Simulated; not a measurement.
# SrCrO3 (Pm-3m): from the listed cell to zero pressure

Where does the pressure of SrCrO3 (Pm-3m) vanish?

Computed with an electronic-structure code (DFT PBE, scalar-relativistic, plane waves, PAW, unless a step's input says otherwise).

### 1 Starting point

Symmetry: Pm-3m, No. 221, cubic system. The conventional cell has a = 3.893 Å, b = 3.893 Å, c = 3.893 Å, α = 90.00°, β = 90.00°, γ = 90.00°. Around Sr (site symmetry m-3m) lie 12 O at 2.75 Å. Cr (site symmetry m-3m) has 6 O at 1.95 Å as nearest neighbours. O (site symmetry 4/mmm) has 2 Cr at 1.95 Å and 4 Sr at 2.75 Å as nearest neighbours.

Coordinates:

```
Sr Cr O
1.0
     3.89320    0.00000    0.00000
     0.00000    3.89320    0.00000
     0.00000    0.00000    3.89320
Sr Cr O
1 1 3
Direct
  0.50000 0.50000 0.50000
  0.00000 0.00000 0.00000
  0.50000 0.00000 0.00000
  0.00000 0.50000 0.00000
  0.00000 0.00000 0.50000
```

The moments start at Cr 2.00 μB.

### 2 First run, at the start cell

input.yaml reads:

```yaml
crystal:
  lattice:
    - [3.893204, 0.0, 0.0]
    - [0.0, 3.893204, 0.0]
    - [0.0, 0.0, 3.893204]
  atoms:
    - { symbol: Sr, position: [0.5, 0.5, 0.5] }
    - { symbol: Cr, position: [0.0, 0.0, 0.0], spin: 2.0 }
    - { symbol: O, position: [0.5, 0.0, 0.0] }
    - { symbol: O, position: [0.0, 0.5, 0.0] }
    - { symbol: O, position: [0.0, 0.0, 0.5] }
basis:
  ecutwfc: 420
  ecutrho_ratio: 4
kpoints:
  mp_grid: { grid: [8, 8, 8] }
hamiltonian:
  xc: pbe
scf:
  occupations: { method: gaussian, width: 0.05 }
output:
  forces: true
  stress: true
  eigenvalues: true
  populations: true
magnetization:
  spin_polarized: true
```

Run with:

```sh
dft run input.yaml --threads 2 --pin off --max-ram 5120MiB --backend cpu --events-out ev --progress --plain --runs-dir out
```

The log of the run, cut to the lines that bear on the results:

```text
Warning: RAYON_NUM_THREADS=2 ignored (pool sized by the plan → 2); use --threads N
[...]
Pseudopotentials: kind: paw
Pseudopotential: Sr, paw, valence charge 10, recommended cutoff 420 eV (normal), Sr.paw
Pseudopotential: Cr, paw, valence charge 14, recommended cutoff 420 eV (normal), Cr.paw
Pseudopotential: O, paw, valence charge 6, recommended cutoff 420 eV (normal), O.paw
Functional definition: PBE
[...]
Crystal: 5 atoms, lattice volume = 59.009 Å³
Basis set: ecut = 420 eV, 1189 PW (Γ), exchange–correlation on 54×54×54 points (8 copies of the dense FFT grid, shifted against one another)
Bands: 27, of which v1, the nominal top of the filled ones, is band 21 counted from 1 (20 counted from 0)
Symmetry: 48 space group operations
Space group: Pm-3m (ITA 221), of the structure as read, at distance tolerance 3.9e-5 Å
Magnetic group: BNS 221.92 (UNI 1594), of the structure as read, at distance tolerance 3.9e-5 Å
k-points: 35 of 512
[...]
Starting moments: Σ|m| = 2 μB on 1 of 5 sites
[...]
SCF iter   1: F=—  HF=-8629.662305 eV  |F-HF|=—  |Δ(HF+E_count)|=         —  Δρ=4.57e-2 (↑4.03e-2 ↓4.57e-2)  dr2=5.01e0  dr2_m=1.06e-1  M=1.909 μB ∫|m|=1.996 μB  β_m=0.30  ethr=3.10e-3  ⟨swp⟩=7.3  Hψ=9046  notcnv=0
[...]
spin=Collinear: Kerker preconditioning applied to the charge; magnetization (m = ρ↑ − ρ↓) channel mixes plain (no charge-response kernel on spin).
[...]
SCF iter  12: F=-8628.666045 eV  HF=-8628.666045 eV  |F-HF|=7.64e-9  |Δ(HF+E_count)|=   5.14e-9  Δρ=2.26e-6 (↑2.26e-6 ↓1.81e-6)  dr2=9.16e-9  dr2_m=3.64e-11  M=2.000 μB ∫|m|=2.092 μB  ethr=1.26e-10  ⟨swp⟩=6.3  Hψ=7779  notcnv=0
[...]
SCF converged after 12 iterations
Magnetization: 2.0000 μB (22.0000 up, 20.0000 down)
Absolute magnetization: 2.1000 μB (∫|ρ↑−ρ↓|, with the PAW one-centre terms)
Spin contamination: 0.0417 ħ² per cell (⟨S²⟩ above its minimum at these occupations)
Per-site moments (μB) at R_I (Å): [(0.0019147531415686814, 1.135575766438819), (1.618318457358291, 0.802973325), (0.015936242407257658, 0.802973325), (0.015936242407258078, 0.802973325), (0.015936242407257956, 0.802973325)]
Free energy (F): -8628.666045 eV
[...]
E sigma→0 (E₀):  -8628.663349 eV
Entropy (-TS):   -0.005391 eV (-1.078 meV/atom)
Fermi energy:    10.800767 eV
[...]
--- Forces (eV/Å), atoms counted from 1 ---
  atom   1  Sr     0.00000000    -0.00000000     0.00000000
  atom   2  Cr    -0.00000000     0.00000000    -0.00000000
  atom   3  O      0.00000000    -0.00000000    -0.00000000
  atom   4  O      0.00000000     0.00000000    -0.00000000
  atom   5  O      0.00000000     0.00000000     0.00000000
[...]
--- Stress (GPa, compression-positive) ---
       -6.162904       0.000000       0.000000
        0.000000      -6.162904       0.000000
        0.000000       0.000000      -6.162904
  P = ⅓ Tr σ = -6.1629 GPa (-61.629 kbar)
--- Band table (eV; the first three rows and the last of 70) ---
[... band rows left out ...]
[...]
--- Löwdin populations: 5 sites ---
  site symbol       q [e]    m [muB]
     0     Sr      8.2541     0.0134
     1     Cr     12.8371     1.8606
     2      O      6.8532     0.0267
     3      O      6.8532     0.0267
     4      O      6.8532     0.0267
  spilling = 0.008316 (of n_electrons = 42.000000)
```

Run time: 15 s. Hardware: 2 threads of Intel Xeon at 2.50GHz (Skylake/Cascade Lake), shared host; peak memory 0.43 GiB.

In short: volume 11.802 Å³/atom, pressure -6.16 GPa, a metal on this mesh, moments in the atoms' spheres Cr 1.62 μB.

### 3 A new volume, run 2

input.yaml: that of step 2 with these lines changed.

```diff
@@ -2,8 +2,8 @@
   lattice:
-    - [3.893204, 0.0, 0.0]
-    - [0.0, 3.893204, 0.0]
-    - [0.0, 0.0, 3.893204]
+    - [3.8391378787, 0.0, 0.0]
+    - [0.0, 3.8391378787, 0.0]
+    - [0.0, 0.0, 3.8391378787]
   atoms:
     - { symbol: Sr, position: [0.5, 0.5, 0.5] }
-    - { symbol: Cr, position: [0.0, 0.0, 0.0], spin: 2.0 }
+    - { symbol: Cr, position: [0.0, 0.0, 0.0], spin: 1.78 }
     - { symbol: O, position: [0.5, 0.0, 0.0] }
```

Run with:

```sh
dft run input.yaml --threads 2 --pin off --max-ram 5120MiB --backend cpu --events-out ev --progress --plain --runs-dir out
```

The log of the run:

```text
Warning: RAYON_NUM_THREADS=2 ignored (pool sized by the plan → 2); use --threads N
Engine: dft, x86_64-unknown-linux-gnu
[... 5 set-up lines as earlier in the session ...]
  parameter kappa = 0.804
  parameter beta = 0.06672455060314922
  exchange = pbe_x(kappa = kappa, mu = beta*pi^2/3)
  correlation = pbe_c(beta = beta)
Crystal: 5 atoms, lattice volume = 56.585 Å³
Basis set: ecut = 420 eV, 1141 PW (Γ), exchange–correlation on 54×54×54 points (8 copies of the dense FFT grid, shifted against one another)
Bands: 27, of which v1, the nominal top of the filled ones, is band 21 counted from 1 (20 counted from 0)
[... 1 set-up line as earlier in the session ...]
Space group: Pm-3m (ITA 221), of the structure as read, at distance tolerance 3.8e-5 Å
Magnetic group: BNS 221.92 (UNI 1594), of the structure as read, at distance tolerance 3.8e-5 Å
k-points: 35 of 512
Non-local potential: Sr, projectors of the file, l = 0: 3, l = 1: 2, l = 2: 2
Non-local potential: Cr, projectors of the file, l = 0: 3, l = 1: 2, l = 2: 3, l = 3: 1
Non-local potential: O, projectors of the file, l = 0: 2, l = 1: 2, l = 2: 1
PAW form: soft (Blöchl's): semilocal exchange-correlation on the pseudo side does not see the compensation charge
PAW one-centre angular grid: Sr, 110 points (default); XC on 64 Gauss nodes
PAW one-centre angular grid: Cr, 590 points (default); XC on 64 Gauss nodes
PAW one-centre angular grid: O, 110 points (default); XC on 64 Gauss nodes
Initial density: superposition of atomic densities (chi_scale 0.1, normalization cell, long waves kept (reshape's long-wave potential 0.00 eV rms))
Starting moments: Σ|m| = 1.78 μB on 1 of 5 sites
Initial wavefunctions: pseudopotential atomic-orbital guess
Functional: x = pbe(κ = 0.804, μ = 0.2195149727645171), c = pbe(β = 0.06672455060314922)
SCF iter   1: F=—  HF=-8629.979093 eV  |F-HF|=—  |Δ(HF+E_count)|=         —  Δρ=4.81e-2 (↑4.81e-2 ↓4.08e-2)  dr2=5.33e0  dr2_m=6.40e-2  M=1.498 μB ∫|m|=1.562 μB  β_m=0.30  ethr=3.10e-3  ⟨swp⟩=7.2  Hψ=9031  notcnv=0
Mixer restart at iter 1: flushing history
preconditioner: auto → Kerker (q_TF=auto, 2.596 Å⁻¹)  [metal: Δε(μ)=0.016 eV  Ē_g=12.722 eV  σ=0.050 eV  W_gap=0.18  n_scr=18 (ndim 8)  ℏωp=27.9 eV  f_vac=0.000  D(μ)=4.88/eV (n_scr^D=56)]
spin=Collinear: Kerker preconditioning applied to the charge; magnetization (m = ρ↑ − ρ↓) channel mixes plain (no charge-response kernel on spin).
SCF iter   2: F=—  HF=-8629.414031 eV  |F-HF|=—  |Δ(HF+E_count)|=   5.65e-1  Δρ=3.91e-2 (↑2.42e-2 ↓3.91e-2)  dr2=2.32e0  dr2_m=1.91e-1  M=1.910 μB ∫|m|=1.966 μB  β_m=0.49  ethr=3.10e-3  ⟨swp⟩=2.1  Hψ=4083  notcnv=0  defer=92
SCF iter   3: F=—  HF=-8628.867453 eV  |F-HF|=—  |Δ(HF+E_count)|=   5.47e-1  Δρ=1.41e-2 (↑1.25e-2 ↓1.41e-2)  dr2=4.80e-1  dr2_m=3.38e-2  M=2.000 μB ∫|m|=2.071 μB  β_m=0.60  ethr=3.10e-3  ⟨swp⟩=3.0  Hψ=3469  notcnv=0  defer=101
SCF iter   4: F=—  HF=-8628.697238 eV  |F-HF|=—  |Δ(HF+E_count)|=   1.70e-1  Δρ=4.83e-3 (↑4.30e-3 ↓4.83e-3)  dr2=6.11e-2  dr2_m=5.39e-4  M=2.000 μB ∫|m|=2.076 μB  β_m=0.80  ethr=1.14e-3  ⟨swp⟩=3.3  Hψ=3544  notcnv=0  defer=82
SCF iter   5: F=—  HF=-8628.712504 eV  |F-HF|=—  |Δ(HF+E_count)|=   1.53e-2  Δρ=2.55e-3 (↑2.55e-3 ↓2.11e-3)  dr2=9.22e-3  dr2_m=6.19e-5  M=2.000 μB ∫|m|=2.075 μB  β_m=0.82  ethr=1.45e-4  ⟨swp⟩=2.4  Hψ=3314  notcnv=0  defer=80
SCF iter   6: F=—  HF=-8628.710257 eV  |F-HF|=—  |Δ(HF+E_count)|=   2.25e-3  Δρ=6.14e-4 (↑5.49e-4 ↓6.14e-4)  dr2=6.53e-4  dr2_m=4.31e-5  M=2.000 μB ∫|m|=2.073 μB  β_m=0.91  ethr=2.20e-5  ⟨swp⟩=2.5  Hψ=3497  notcnv=0  defer=80
SCF iter   7: F=—  HF=-8628.710491 eV  |F-HF|=—  |Δ(HF+E_count)|=   2.35e-4  Δρ=5.18e-4 (↑5.18e-4 ↓3.91e-4)  dr2=4.05e-4  dr2_m=2.85e-6  M=2.000 μB ∫|m|=2.073 μB  β_m=0.95  ethr=1.55e-6  ⟨swp⟩=2.0  Hψ=3318  notcnv=0  defer=81
SCF iter   8: F=—  HF=-8628.710502 eV  |F-HF|=—  |Δ(HF+E_count)|=   1.10e-5  Δρ=3.15e-4 (↑1.61e-4 ↓3.15e-4)  dr2=4.65e-5  dr2_m=2.07e-5  M=2.000 μB ∫|m|=2.073 μB  β_m=0.85  ethr=9.64e-7  ⟨swp⟩=2.0  Hψ=3135  notcnv=0  defer=81
SCF iter   9: F=—  HF=-8628.709988 eV  |F-HF|=—  |Δ(HF+E_count)|=   5.15e-4  Δρ=9.56e-5 (↑6.89e-5 ↓9.56e-5)  dr2=1.06e-6  dr2_m=3.07e-6  M=2.000 μB ∫|m|=2.073 μB  β_m=0.92  ethr=1.11e-7  ⟨swp⟩=2.0  Hψ=3325  notcnv=0  defer=81
SCF iter  10: F=—  HF=-8628.709988 eV  |F-HF|=—  |Δ(HF+E_count)|=   7.06e-7  Δρ=2.81e-5 (↑2.81e-5 ↓7.63e-6)  dr2=5.82e-7  dr2_m=1.04e-7  M=2.000 μB ∫|m|=2.073 μB  β_m=0.96  ethr=2.53e-9  ⟨swp⟩=2.0  Hψ=3334  notcnv=0  defer=81
SCF iter  11: F=—  HF=-8628.709988 eV  |F-HF|=—  |Δ(HF+E_count)|=   1.05e-7  Δρ=3.66e-6 (↑3.42e-6 ↓3.66e-6)  dr2=8.37e-9  dr2_m=2.19e-9  M=2.000 μB ∫|m|=2.073 μB  β_m=0.98  ethr=1.39e-9  ⟨swp⟩=2.6  Hψ=3034  notcnv=0  defer=81
SCF iter  12: F=-8628.709988 eV  HF=-8628.709988 eV  |F-HF|=1.40e-9  |Δ(HF+E_count)|=   6.06e-9  Δρ=1.39e-6 (↑8.23e-7 ↓1.39e-6)  dr2=2.34e-9  dr2_m=6.63e-11  M=2.000 μB ∫|m|=2.073 μB  ethr=1.99e-11  ⟨swp⟩=6.0  Hψ=6916  notcnv=0
SCF 1 converged in 12 iterations: F = -8628.709988 eV  dr2 = 2.34e-9
SCF converged after 12 iterations
Magnetization: 2.0000 μB (22.0000 up, 20.0000 down)
Absolute magnetization: 2.0802 μB (∫|ρ↑−ρ↓|, with the PAW one-centre terms)
Spin contamination: 0.0351 ħ² per cell (⟨S²⟩ above its minimum at these occupations)
Per-site moments (μB) at R_I (Å): [(0.0023281824361773376, 1.1198056765247992), (1.579699008720758, 0.791822187481875), (0.02451849637416237, 0.791822187481875), (0.024518496374162004, 0.791822187481875), (0.024518496374161956, 0.791822187481875)]
Free energy (F): -8628.709988 eV
Harris-Foulkes:  -8628.709988 eV  (|F-HF|=1.40e-9)
Internal energy: -8628.705404 eV  (E = F + TS)
E sigma→0 (E₀):  -8628.707696 eV
Entropy (-TS):   -0.004584 eV (-0.917 meV/atom)
Fermi energy:    11.553001 eV
--- Per-component energies (eV) ---
  E_band       = -263.080584
  E_kinetic    = 1112.847888
  E_local      = -3160.762041  (includes V_loc(G=0)·N_el)
  E_nonlocal   = 422.376009
  E_hartree    = 1184.173130
  E_xc         = -535.939396
  E_vxc        = -624.854578  (∫ρ·V_xc dr)
  E_paw        = -4360.702685  (= ΣΔE_a)
  E_vpaw       = -381.041190  (= ΣTr[D̂ρ^β])
  E_aug_tail   = 0.007997  (compensation charges beyond the density's cutoff)
  E_ewald      = -3290.706307
  E_smearing   = -0.004584  (= −TS)
  E_closure    = 0.000000  (closes the sum)
  Σ components = -8628.709988   (vs F -8628.709988, Δ=0.00e0)
--- Forces (eV/Å), atoms counted from 1 ---
  atom   1  Sr     0.00000000    -0.00000000    -0.00000000
  atom   2  Cr    -0.00000000     0.00000000     0.00000000
  atom   3  O      0.00000000    -0.00000000    -0.00000000
  atom   4  O      0.00000000     0.00000000    -0.00000000
  atom   5  O      0.00000000     0.00000000     0.00000000
  max |Σ_I F_I| component: 5.47e-29 eV/Å
--- Stress (GPa, compression-positive) ---
        0.604120       0.000000       0.000000
        0.000000       0.604120       0.000000
        0.000000       0.000000       0.604120
  P = ⅓ Tr σ = 0.6041 GPa (6.041 kbar)
--- Band table (eV; the first three rows and the last of 70) ---
  k-point 0 ↑: bands = ["-62.1593", "-33.4655", "-33.4655", "-33.4655", "-21.9935", "-7.4687", "-6.1494", "-6.1494", "-4.0062", "-4.0062", "-4.0062", "6.9305", "6.9305", "6.9305", "9.1739", "9.1739", "9.1739", "9.5709", "9.5709", "9.5709", "9.9797", "9.9797", "9.9797", "11.9179", "11.9179", "16.0871", "16.0871"]
  k-point 1 ↑: bands = ["-62.1593", "-33.4673", "-33.4654", "-33.4654", "-21.9890", "-7.4664", "-6.1915", "-6.1429", "-3.9966", "-3.9966", "-3.9008", "6.6755", "6.9215", "6.9215", "8.6542", "8.6542", "9.0330", "9.4133", "9.5795", "9.6822", "9.6822", "10.3759", "10.3759", "11.9202", "12.5291", "16.3542", "16.3729"]
  k-point 2 ↑: bands = ["-62.1592", "-33.4714", "-33.4652", "-33.4652", "-21.9779", "-7.4910", "-6.2279", "-6.1273", "-3.9732", "-3.9732", "-3.6776", "6.0873", "6.9076", "6.9076", "8.0397", "8.0397", "8.5967", "8.7228", "9.6005", "9.6112", "9.6112", "11.0302", "11.0302", "11.9244", "13.4406", "17.0591", "17.0638"]
  k-point 34 ↓: bands = ["-60.1180", "-31.4920", "-31.4920", "-31.4920", "-21.9129", "-6.0488", "-6.0488", "-6.0488", "-4.3134", "-4.3134", "-4.3134", "4.8888", "5.8935", "5.8935", "6.7165", "6.7165", "6.7165", "10.4830", "10.4830", "10.4830", "13.9447", "13.9447", "13.9447", "17.0421", "17.0421", "17.7661", "17.7661"]
--- Löwdin populations: 5 sites ---
  site symbol       q [e]    m [muB]
     0     Sr      8.2481     0.0134
     1     Cr     12.8484     1.8286
     2      O      6.8509     0.0377
     3      O      6.8509     0.0377
     4      O      6.8509     0.0377
  spilling = 0.008350 (of n_electrons = 42.000000)
```

It took 14 s on 2 threads of Intel Xeon at 2.50GHz (Skylake/Cascade Lake), shared host; peak memory 0.43 GiB.

Result: volume 11.317 Å³/atom, pressure 0.60 GPa, a metal on this mesh, moments in the atoms' spheres Cr 1.58 μB.

(Continued in part 2 of 2.)
